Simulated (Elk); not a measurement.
Write the native input for Elk 11.2.3 (patched build) that does the following.

- Task: band structure
- Functional: PBEsol
- Potentials or basis: APW+lo
- rgkmax: 8
- k mesh: 6 × 6 × 6
- Occupations: fermi-dirac, width 0.05 eV
- Spin: no spin polarisation
- Band path: G-X-W-K-G-L-U-W-L-K
- tasks: [0, 21]
- Muffin-tin radii: Ge 2.22, Ga 2.22 bohr
- gmaxvr: 14
- lmaxapw: 9
- lmaxo: 8
- nrmtscf: 1.5
- nempty: 8
- epspot: 1e-06
- epsengy: 1e-05
- maxscl: 120
- tforce: yes

The system is GaGe.

```xyz
2
Lattice="0.0000 2.8978 2.8978 2.8978 0.0000 2.8978 2.8978 2.8978 0.0000" Properties=species:S:1:pos:R:3 pbc="T T T"
Ge    0.0000    0.0000    0.0000
Ga    1.4489    1.4489    1.4489
```

The cell comes from a database or a generator and needn't be the stable form of this composition.

The input as run:

elk.in

```
tasks
  0
  21

xctype
  22

rgkmax
  8.0

gmaxvr
  14.0

lmaxapw
  9

lmaxo
  8

nrmtscf
  1.5

nempty
  8

epspot
  1e-06

epsengy
  1e-05

maxscl
  120

stype
  3

swidth
  0.001837466

tforce
  .true.

plot1d
  10 80
  0.0 0.0 0.0
  0.5 0.0 0.5
  0.5 0.25 0.75
  0.375 0.375 0.75
  0.0 0.0 0.0
  0.5 0.5 0.5
  0.625 0.25 0.625
  0.5 0.25 0.75
  0.5 0.5 0.5
  0.375 0.375 0.75

sppath
  './'

avec
  0.00000000000 5.47613151189 5.47613151189
  5.47613151189 0.00000000000 5.47613151189
  5.47613151189 5.47613151189 0.00000000000

atoms
  2
  'Ge.in'
  1
  0.0000000000 0.0000000000 0.0000000000   0.000 0.000 0.000
  'Ga.in'
  1
  0.2500000000 0.2500000000 0.2500000000   0.000 0.000 0.000

ngridk
  6 6 6
```

Ge.in

```
 'Ge'                                       : spsymb
 'germanium'                                : spname
  -32.0000                                  : spzn
   132414.6196                              : spmass
  0.353553E-06    2.2200    46.1060    500    : rminsp, rmt, rmaxsp, nrmt
  12                                        : nstsp
   1   0   1   2.00000  T                   : nsp, lsp, ksp, occsp, spcore
   2   0   1   2.00000  T
   2   1   1   2.00000  T
   2   1   2   4.00000  T
   3   0   1   2.00000  T
   3   1   1   2.00000  T
   3   1   2   4.00000  T
   3   2   2   4.00000  F
   3   2   3   6.00000  F
   4   0   1   2.00000  F
   4   1   1   1.00000  F
   4   1   2   1.00000  F
   1                                        : apword
    0.1500   0  F                           : apwe0, apwdm, apwve
   0                                        : nlx
   5                                        : nlorb
   0   2                                    : lorbl, lorbord
    0.1500   0  F                           : lorbe0, lorbdm, lorbve
    0.1500   1  F
   1   2                                    : lorbl, lorbord
    0.1500   0  F                           : lorbe0, lorbdm, lorbve
    0.1500   1  F
   2   2                                    : lorbl, lorbord
    0.1500   0  F                           : lorbe0, lorbdm, lorbve
    0.1500   1  F
   2   2                                    : lorbl, lorbord
    0.1500   0  F                           : lorbe0, lorbdm, lorbve
   -1.0759   0  T
   0   2                                    : lorbl, lorbord
    0.1500   0  F                           : lorbe0, lorbdm, lorbve
   -0.4380   0  T
```

Ga.in

```
 'Ga'                                       : spsymb
 'gallium'                                  : spname
  -31.0000                                  : spzn
   127097.2539                              : spmass
  0.359211E-06    2.2200    55.5610    500    : rminsp, rmt, rmaxsp, nrmt
  11                                        : nstsp
   1   0   1   2.00000  T                   : nsp, lsp, ksp, occsp, spcore
   2   0   1   2.00000  T
   2   1   1   2.00000  T
   2   1   2   4.00000  T
   3   0   1   2.00000  T
   3   1   1   2.00000  T
   3   1   2   4.00000  T
   3   2   2   4.00000  F
   3   2   3   6.00000  F
   4   0   1   2.00000  F
   4   1   1   1.00000  F
   1                                        : apword
    0.1500   0  F                           : apwe0, apwdm, apwve
   0                                        : nlx
   4                                        : nlorb
   0   2                                    : lorbl, lorbord
    0.1500   0  F                           : lorbe0, lorbdm, lorbve
    0.1500   1  F
   1   2                                    : lorbl, lorbord
    0.1500   0  F                           : lorbe0, lorbdm, lorbve
    0.1500   1  F
   2   2                                    : lorbl, lorbord
    0.1500   0  F                           : lorbe0, lorbdm, lorbve
    0.1500   1  F
   2   2                                    : lorbl, lorbord
    0.1500   0  F                           : lorbe0, lorbdm, lorbve
   -0.7036   0  T
```

Potentials or basis: APW+lo.

The run is started by

```console
$ OMP_NUM_THREADS=2 elk
```

Results of the run:

- Band gap along the path: none (metal or under the smearing width)
- Density of states at the Fermi level: 1.88 states/eV per cell

Caveat: some core charge leaks from the spheres.

Wall time 15 s on 2 threads of Arm Neoverse V2 (shared host), peak memory 0.09 GiB.
